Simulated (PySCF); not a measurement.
# C₄H₂ClNO: electronic structure in real space, part 2 of 4

For C₄H₂ClNO, the scripts below localise its valence orbitals, see where an electron leaves and enters, compute its lowest excited states and measure its response to a uniform field.

PySCF 2.14.0; Gaussian basis, gas phase.

### Step 4. Removing and adding an electron (wB97X/6-311+g**)

Input file input.py:

```python
import numpy as np
from pyscf import gto, scf, dft
from pyscf.scf import atom_ks, atom_hf
from scipy.linalg import block_diag

def solve(mol, dm0=None, hcore=None):
    mf = (dft.UKS if mol.spin else dft.RKS)(mol, xc='wb97x')
    mf.grids.level = 3
    mf = mf.density_fit(auxbasis='def2-universal-jkfit')
    mf.conv_tol, mf.max_cycle = 1e-8, 80
    if hcore is not None:
        mf.get_hcore = lambda *args: hcore
    mf.kernel(dm0)
    if not mf.converged:
        mf = mf.newton().run(mf.mo_coeff, mf.mo_occ, max_cycle=30)
    assert mf.converged, 'SCF not converged'
    return mf

mol = gto.M(atom='''
N     -1.43804    -2.35166    -0.26189
C     -1.05444    -1.29927    -0.02466
C     -0.53911    -0.02798     0.31183
C     -1.25826     1.02277    -0.00187
O     -1.92429     1.92957    -0.25445
C      0.83310     0.04682     0.91380
Cl     2.09321     0.14657    -0.37325
H      0.94632     0.93494     1.53299
H      1.04195    -0.85552     1.48642
''', basis='6-311+g**', charge=0, spin=0, verbose=4)
mf = solve(mol)
out = dict(e0=mf.e_tot, dm0=mf.make_rdm1(), c=mf.mo_coeff, occ=mf.mo_occ, eps=mf.mo_energy)
for name, dq, spin in [('cation', 1, 1), ('anion', -1, 1)]:
    ion = mol.copy().set(charge=mol.charge + dq, spin=spin).build()
    mi = solve(ion)
    if spin and dq > 0 and mol.nao < 130:
        c, _, stable, _ = mi.stability(return_status=True)
        if not stable:
            mi = solve(ion, mi.make_rdm1(c, mi.mo_occ))
    print(name, 'vertical energy change / eV', (mi.e_tot - mf.e_tot) * 27.211386)
    out.update({'e_' + name: mi.e_tot, 'dm_' + name: mi.make_rdm1(), 's2_' + name: mi.spin_square()[0], 'eps_' + name: mi.mo_energy, 'occ_' + name: mi.mo_occ})
# spherically averaged free atoms, for the promolecule
atm = atom_ks.get_atm_nrks(mol, xc='wb97x')
pro = block_diag(*[(atm[a[0]][2] * atm[a[0]][3]) @ atm[a[0]][2].T for a in mol._atom])
np.savez('result.npz', pro=pro, **out)
```

The run is started by

```bash
OMP_NUM_THREADS=1 python input.py
```

What it wrote:

```text
[ENV] PYSCF_TMPDIR <dir>
[ENV] PYSCF_MAX_MEMORY 1375
[INPUT] verbose = 4
[INPUT] num. atoms = 9
[INPUT] num. electrons = 58
[INPUT] charge = 0
[INPUT] spin (= nelec alpha-beta = 2S) = 0
[INPUT] symmetry False subgroup None
[INPUT] Mole.unit = angstrom
[INPUT] Symbol           X                Y                Z      unit          X                Y                Z       unit  Magmom
[INPUT]  1 N     -1.438040000000  -2.351660000000  -0.261890000000 AA   -2.717501756170  -4.443993338095  -0.494900374762 Bohr   0.0
[INPUT]  2 C     -1.054440000000  -1.299270000000  -0.024660000000 AA   -1.992602814786  -2.455264461864  -0.046600646232 Bohr   0.0
[INPUT]  3 C     -0.539110000000  -0.027980000000   0.311830000000 AA   -1.018770251014  -0.052874536965   0.589273297423 Bohr   0.0
[INPUT]  4 C     -1.258260000000   1.022770000000  -0.001870000000 AA   -2.377766793495   1.932755188421  -0.003533787853 Bohr   0.0
[INPUT]  5 O     -1.924290000000   1.929570000000  -0.254450000000 AA   -3.636381084239   3.646358838177  -0.480840812396 Bohr   0.0
[INPUT]  6 C      0.833100000000   0.046820000000   0.913800000000 AA    1.574330834375   0.088476977152   1.726831732628 Bohr   0.0
[INPUT]  7 Cl     2.093210000000   0.146570000000  -0.373250000000 AA    3.955593621201   0.276977158078  -0.705340275994 Bohr   0.0
[INPUT]  8 H      0.946320000000   0.934940000000   1.532990000000 AA    1.788285626198   1.766780542901   2.896931251697 Bohr   0.0
[INPUT]  9 H      1.041950000000  -0.855520000000   1.486420000000 AA    1.969000135491  -1.616698494088   2.808926706076 Bohr   0.0

nuclear repulsion = 295.878657252242
number of shells = 82
number of NR pGTOs = 278
number of NR cGTOs = 174
basis = 6-311+g**
ecp = {}

******** <class 'pyscf.df.df_jk.DFRKS'> ********
method = DFRKS
initial guess = minao
damping factor = 0
level_shift factor = 0
DIIS = <class 'pyscf.scf.diis.CDIIS'>
diis_start_cycle = 1
diis_space = 8
diis_damp = 0
SCF conv_tol = 1e-08
SCF conv_tol_grad = None
SCF max_cycles = 80
direct_scf = False
XC library pyscf.dft.libxc version 7.0.0
    S. Lehtola, C. Steigemann, M. J.T. Oliveira, and M. A.L. Marques.,  SoftwareX 7, 1–5 (2018)
XC functionals = wb97x
    J.-D. Chai and M. Head-Gordon.,  J. Chem. Phys. 128, 084106 (2008)
radial grids:
    Treutler-Ahlrichs [JCP 102, 346 (1995); DOI:10.1063/1.469408] (M4) radial grids

becke partition: Becke, JCP 88, 2547 (1988); DOI:10.1063/1.454033
pruning grids: <function nwchem_prune at 0x7c06aaf4df80>
grids dens level: 3
symmetrized grids: False
atomic radii adjust function: <function treutler_atomic_radii_adjust at 0x7c06aaf4e480>
small_rho_cutoff = 0
Set gradient conv threshold to 0.0001
Initial guess from minao.
tot grids = 122952
******** <class 'pyscf.df.df.DF'> ********
auxbasis = def2-universal-jkfit
******** <class 'pyscf.df.df.DF'> ********
auxbasis = auxmol.basis = def2-universal-jkfit
init E= -745.008957857374
[... the frontier-level lines of each cycle are left out ...]
cycle= 1 E= -743.534641192737  delta_E= 1.47  |g|= 0.957  |ddm|= 3.88
cycle= 2 E= -743.264486483703  delta_E= 0.27  |g|= 1.61  |ddm|= 5.79
cycle= 3 E= -743.752574314362  delta_E= -0.488  |g|= 0.124  |ddm|= 2.65
cycle= 4 E= -743.75560711679  delta_E= -0.00303  |g|= 0.0601  |ddm|= 0.704
cycle= 5 E= -743.756409791658  delta_E= -0.000803  |g|= 0.0181  |ddm|= 0.102
cycle= 6 E= -743.756487866797  delta_E= -7.81e-05  |g|= 0.00971  |ddm|= 0.0437
cycle= 7 E= -743.756515677634  delta_E= -2.78e-05  |g|= 0.0018  |ddm|= 0.0297
cycle= 8 E= -743.756518625632  delta_E= -2.95e-06  |g|= 0.000675  |ddm|= 0.0135
cycle= 9 E= -743.756518950559  delta_E= -3.25e-07  |g|= 0.000211  |ddm|= 0.00368
cycle= 10 E= -743.75651898771  delta_E= -3.72e-08  |g|= 7.94e-05  |ddm|= 0.0013
cycle= 11 E= -743.756518992105  delta_E= -4.39e-09  |g|= 4.65e-05  |ddm|= 0.000311
Extra cycle  E= -743.756518993137  delta_E= -1.03e-09  |g|= 4.89e-05  |ddm|= 0.000285
converged SCF energy = -743.756518993137

******** <class 'pyscf.df.df_jk.DFUKS'> ********
method = DFUKS
initial guess = minao
damping factor = 0
level_shift factor = 0
DIIS = <class 'pyscf.scf.diis.CDIIS'>
diis_start_cycle = 1
diis_space = 8
diis_damp = 0
SCF conv_tol = 1e-08
SCF conv_tol_grad = None
SCF max_cycles = 80
direct_scf = False
number electrons alpha = 29  beta = 28
XC library pyscf.dft.libxc version 7.0.0
    S. Lehtola, C. Steigemann, M. J.T. Oliveira, and M. A.L. Marques.,  SoftwareX 7, 1–5 (2018)
XC functionals = wb97x
    J.-D. Chai and M. Head-Gordon.,  J. Chem. Phys. 128, 084106 (2008)
radial grids:
    Treutler-Ahlrichs [JCP 102, 346 (1995); DOI:10.1063/1.469408] (M4) radial grids

becke partition: Becke, JCP 88, 2547 (1988); DOI:10.1063/1.454033
pruning grids: <function nwchem_prune at 0x7c06aaf4df80>
grids dens level: 3
symmetrized grids: False
atomic radii adjust function: <function treutler_atomic_radii_adjust at 0x7c06aaf4e480>
small_rho_cutoff = 0
Set gradient conv threshold to 0.0001
tot grids = 122952
******** <class 'pyscf.df.df.DF'> ********
auxbasis = def2-universal-jkfit
******** <class 'pyscf.df.df.DF'> ********
auxbasis = auxmol.basis = def2-universal-jkfit
init E= -745.008957857374


cycle= 1 E= -743.042832680289  delta_E= 1.97  |g|= 0.792  |ddm|= 2.74
cycle= 2 E= -742.539949044092  delta_E= 0.503  |g|= 1.46  |ddm|= 6.79
cycle= 3 E= -743.375230875221  delta_E= -0.835  |g|= 0.124  |ddm|= 2.87
cycle= 4 E= -743.380376988709  delta_E= -0.00515  |g|= 0.0763  |ddm|= 0.663
cycle= 5 E= -743.382535405446  delta_E= -0.00216  |g|= 0.0283  |ddm|= 0.21
cycle= 6 E= -743.382993004392  delta_E= -0.000458  |g|= 0.0107  |ddm|= 0.0671
...
cycle= 12 E= 241.650107222158  delta_E= -2.92e-10  |g|=    0  |ddm|= 1.48e-05
Extra cycle  E= 241.650107222131  delta_E= -2.73e-11  |g|=    0  |ddm|= 1.37e-05
Atomic HF for atom  N  converged. SCF energy = 241.650107222131

******** <class 'pyscf.scf.atom_ks.AtomSphAverageRKS'> ********
method = AtomSphAverageRKS
initial guess = vsap
damping factor = 0
level_shift factor = 0
diis_start_cycle = 1
diis_space = 12
SCF conv_tol = 1e-09
SCF conv_tol_grad = None
SCF max_cycles = 50
direct_scf = True
direct_scf_tol = 1e-13
XC library pyscf.dft.libxc version 7.0.0
    S. Lehtola, C. Steigemann, M. J.T. Oliveira, and M. A.L. Marques.,  SoftwareX 7, 1–5 (2018)
XC functionals = wb97x
    J.-D. Chai and M. Head-Gordon.,  J. Chem. Phys. 128, 084106 (2008)
radial grids:
    Treutler-Ahlrichs [JCP 102, 346 (1995); DOI:10.1063/1.469408] (M4) radial grids

becke partition: Becke, JCP 88, 2547 (1988); DOI:10.1063/1.454033
pruning grids: <function nwchem_prune at 0x7c06aaf4df80>
grids dens level: 3
symmetrized grids: False
atomic radii adjust function: <function treutler_atomic_radii_adjust at 0x7c06aaf4e480>
User specified grid scheme (100, 434)
small_rho_cutoff = 0
Set gradient conv threshold to 3.16228e-05
tot grids = 24752
init E= 258.342260942031
cycle= 1 E= 258.295236080683  delta_E= -0.047  |g|=    0  |ddm|= 0.533
cycle= 2 E= 258.284101181659  delta_E= -0.0111  |g|=    0  |ddm|= 0.285
cycle= 3 E= 258.281245811731  delta_E= -0.00286  |g|=    0  |ddm|= 0.139
cycle= 4 E= 258.280526870942  delta_E= -0.000719  |g|=    0  |ddm|= 0.0722
cycle= 5 E= 258.280350896792  delta_E= -0.000176  |g|=    0  |ddm|= 0.035
cycle= 6 E= 258.280306826638  delta_E= -4.41e-05  |g|=    0  |ddm|= 0.0178
cycle= 7 E= 258.280295883488  delta_E= -1.09e-05  |g|=    0  |ddm|= 0.00879
cycle= 8 E= 258.280293144455  delta_E= -2.74e-06  |g|=    0  |ddm|= 0.00442
cycle= 9 E= 258.28029246173  delta_E= -6.83e-07  |g|=    0  |ddm|= 0.0022
cycle= 10 E= 258.280292290863  delta_E= -1.71e-07  |g|=    0  |ddm|= 0.0011
cycle= 11 E= 258.280292248229  delta_E= -4.26e-08  |g|=    0  |ddm|= 0.000551
cycle= 12 E= 258.280292237558  delta_E= -1.07e-08  |g|=    0  |ddm|= 0.000275
cycle= 13 E= 258.28029223488  delta_E= -2.68e-09  |g|=    0  |ddm|= 0.000137
cycle= 14 E= 258.280292234022  delta_E= -8.58e-10  |g|=    0  |ddm|= 3.97e-05
Extra cycle  E= 258.280292234012  delta_E= -1.05e-11  |g|=    0  |ddm|= 8.67e-06
Atomic HF for atom  C  converged. SCF energy = 258.280292234012

******** <class 'pyscf.scf.atom_ks.AtomSphAverageRKS'> ********
method = AtomSphAverageRKS
initial guess = vsap
damping factor = 0
level_shift factor = 0
diis_start_cycle = 1
diis_space = 12
SCF conv_tol = 1e-09
SCF conv_tol_grad = None
SCF max_cycles = 50
direct_scf = True
direct_scf_tol = 1e-13
XC library pyscf.dft.libxc version 7.0.0
    S. Lehtola, C. Steigemann, M. J.T. Oliveira, and M. A.L. Marques.,  SoftwareX 7, 1–5 (2018)
XC functionals = wb97x
    J.-D. Chai and M. Head-Gordon.,  J. Chem. Phys. 128, 084106 (2008)
radial grids:
    Treutler-Ahlrichs [JCP 102, 346 (1995); DOI:10.1063/1.469408] (M4) radial grids

becke partition: Becke, JCP 88, 2547 (1988); DOI:10.1063/1.454033
pruning grids: <function nwchem_prune at 0x7c06aaf4df80>
grids dens level: 3
symmetrized grids: False
atomic radii adjust function: <function treutler_atomic_radii_adjust at 0x7c06aaf4e480>
User specified grid scheme (100, 434)
small_rho_cutoff = 0
Set gradient conv threshold to 3.16228e-05
tot grids = 24752
init E= 221.114677336055
cycle= 1 E= 221.11113628448  delta_E= -0.00354  |g|=    0  |ddm|= 0.0952
cycle= 2 E= 221.110991735015  delta_E= -0.000145  |g|=    0  |ddm|= 0.0278
cycle= 3 E= 221.110862793873  delta_E= -0.000129  |g|=    0  |ddm|= 0.0162
cycle= 4 E= 221.110858818073  delta_E= -3.98e-06  |g|=    0  |ddm|= 0.00527
cycle= 5 E= 221.110854828931  delta_E= -3.99e-06  |g|=    0  |ddm|= 0.0027
cycle= 6 E= 221.110854745617  delta_E= -8.33e-08  |g|=    0  |ddm|= 0.000777
cycle= 7 E= 221.110854660954  delta_E= -8.47e-08  |g|=    0  |ddm|= 0.000391
cycle= 8 E= 221.110854659269  delta_E= -1.68e-09  |g|=    0  |ddm|= 0.000111
cycle= 9 E= 221.110854657511  delta_E= -1.76e-09  |g|=    0  |ddm|= 4.04e-05
cycle= 10 E= 221.110854657485  delta_E= -2.57e-11  |g|=    0  |ddm|= 3.8e-06
Extra cycle  E= 221.110854657483  delta_E= -1.82e-12  |g|=    0  |ddm|= 3.74e-06
Atomic HF for atom  O  converged. SCF energy = 221.110854657483

******** <class 'pyscf.scf.atom_ks.AtomSphAverageRKS'> ********
method = AtomSphAverageRKS
initial guess = vsap
damping factor = 0
level_shift factor = 0
diis_start_cycle = 1
diis_space = 12
SCF conv_tol = 1e-09
SCF conv_tol_grad = None
SCF max_cycles = 50
direct_scf = True
direct_scf_tol = 1e-13
XC library pyscf.dft.libxc version 7.0.0
    S. Lehtola, C. Steigemann, M. J.T. Oliveira, and M. A.L. Marques.,  SoftwareX 7, 1–5 (2018)
XC functionals = wb97x
    J.-D. Chai and M. Head-Gordon.,  J. Chem. Phys. 128, 084106 (2008)
radial grids:
    Treutler-Ahlrichs [JCP 102, 346 (1995); DOI:10.1063/1.469408] (M4) radial grids

becke partition: Becke, JCP 88, 2547 (1988); DOI:10.1063/1.454033
pruning grids: <function nwchem_prune at 0x7c06aaf4df80>
grids dens level: 3
symmetrized grids: False
atomic radii adjust function: <function treutler_atomic_radii_adjust at 0x7c06aaf4e480>
User specified grid scheme (100, 434)
small_rho_cutoff = 0
Set gradient conv threshold to 3.16228e-05
tot grids = 23744
init E= -164.126804965668
cycle= 1 E= -164.134120342548  delta_E= -0.00732  |g|=    0  |ddm|= 0.106
cycle= 2 E= -164.134360261057  delta_E= -0.00024  |g|=    0  |ddm|= 0.0543
cycle= 3 E= -164.134399846965  delta_E= -3.96e-05  |g|=    0  |ddm|= 0.0192
cycle= 4 E= -164.134407855804  delta_E= -8.01e-06  |g|=    0  |ddm|= 0.0102
cycle= 5 E= -164.134409524449  delta_E= -1.67e-06  |g|=    0  |ddm|= 0.00428
cycle= 6 E= -164.134409874297  delta_E= -3.5e-07  |g|=    0  |ddm|= 0.00206
cycle= 7 E= -164.134409947787  delta_E= -7.35e-08  |g|=    0  |ddm|= 0.000919
cycle= 8 E= -164.134409963232  delta_E= -1.54e-08  |g|=    0  |ddm|= 0.000427
cycle= 9 E= -164.134409966478  delta_E= -3.25e-09  |g|=    0  |ddm|= 0.000194
cycle= 10 E= -164.134409967315  delta_E= -8.37e-10  |g|=    0  |ddm|= 5.04e-05
Extra cycle  E= -164.134409967337  delta_E= -2.21e-11  |g|=    0  |ddm|= 1.61e-05
Atomic HF for atom  Cl  converged. SCF energy = -164.134409967337

******** <class 'pyscf.scf.atom_ks.AtomSphAverageRKS'> ********
method = AtomSphAverageRKS
initial guess = vsap
damping factor = 0
level_shift factor = 0
diis_start_cycle = 1
diis_space = 12
SCF conv_tol = 1e-09
SCF conv_tol_grad = None
SCF max_cycles = 50
direct_scf = True
direct_scf_tol = 1e-13
XC library pyscf.dft.libxc version 7.0.0
    S. Lehtola, C. Steigemann, M. J.T. Oliveira, and M. A.L. Marques.,  SoftwareX 7, 1–5 (2018)
XC functionals = wb97x
    J.-D. Chai and M. Head-Gordon.,  J. Chem. Phys. 128, 084106 (2008)
radial grids:
    Treutler-Ahlrichs [JCP 102, 346 (1995); DOI:10.1063/1.469408] (M4) radial grids

becke partition: Becke, JCP 88, 2547 (1988); DOI:10.1063/1.454033
pruning grids: <function nwchem_prune at 0x7c06aaf4df80>
grids dens level: 3
symmetrized grids: False
atomic radii adjust function: <function treutler_atomic_radii_adjust at 0x7c06aaf4e480>
User specified grid scheme (100, 434)
small_rho_cutoff = 0
Set gradient conv threshold to 3.16228e-05
tot grids = 26240
init E= 295.494807208668
cycle= 1 E= 295.486814287737  delta_E= -0.00799  |g|=    0  |ddm|= 0.202
cycle= 2 E= 295.486773920484  delta_E= -4.04e-05  |g|=    0  |ddm|= 0.017
cycle= 3 E= 295.486772930535  delta_E= -9.9e-07  |g|=    0  |ddm|= 0.00263
cycle= 4 E= 295.486772905474  delta_E= -2.51e-08  |g|=    0  |ddm|= 0.000418
cycle= 5 E= 295.486772904837  delta_E= -6.37e-10  |g|=    0  |ddm|= 6.67e-05
Extra cycle  E= 295.486772904821  delta_E= -1.62e-11  |g|=    0  |ddm|= 1.06e-05
Atomic HF for atom  H  converged. SCF energy = 295.486772904821
```

It took 1.9 min on 1 thread of Intel Xeon Platinum 8375C at 2.90GHz (Ice Lake), shared host; peak memory 0.94 GiB.

The free atoms at the end serve only for the promolecule density; their printed energies are not used.

### Step 5. Post-processing

Fukui function at fixed geometry.

f⁺ (Hirshfeld-condensed), largest first: C4 (0.25), O5 (0.23) and N1 (0.15); the vertical electron affinity is 0.52 eV. Orbital relaxation makes it negative in places (0.31 e in all).

| atom | f⁺ | charge |
| --- | --- | --- |
| N1 | +0.15 | −0.22 |
| C2 | +0.05 | +0.07 |
| C3 | +0.09 | −0.07 |
| C4 | +0.25 | +0.26 |
| O5 | +0.23 | −0.10 |
| C6 | +0.05 | −0.03 |
| Cl7 | +0.11 | −0.05 |
| H8 | +0.04 | +0.06 |
| H9 | +0.04 | +0.07 |

Dual descriptor f⁺ − f⁻.

Electrophilic (positive): C4 (+0.12) and O5 (+0.04). Nucleophilic (negative): C3 (−0.09) and N1 (−0.06). f⁻ (Hirshfeld-condensed), largest first: N1 (0.21), O5 (0.18) and C3 (0.17); the vertical ionisation energy is 10.16 eV. f⁺ (Hirshfeld-condensed), largest first: C4 (0.25), O5 (0.23) and N1 (0.15); the vertical electron affinity is 0.52 eV.

| atom | f⁻ | f⁺ | charge |
| --- | --- | --- | --- |
| N1 | +0.21 | +0.15 | −0.22 |
| C2 | +0.07 | +0.05 | +0.07 |
| C3 | +0.17 | +0.09 | −0.07 |
| C4 | +0.13 | +0.25 | +0.26 |
| O5 | +0.18 | +0.23 | −0.10 |
| C6 | +0.03 | +0.05 | −0.03 |
| Cl7 | +0.14 | +0.11 | −0.05 |
| H8 | +0.03 | +0.04 | +0.06 |
| H9 | +0.03 | +0.04 | +0.07 |

(Part 2 of 4 ends here.)
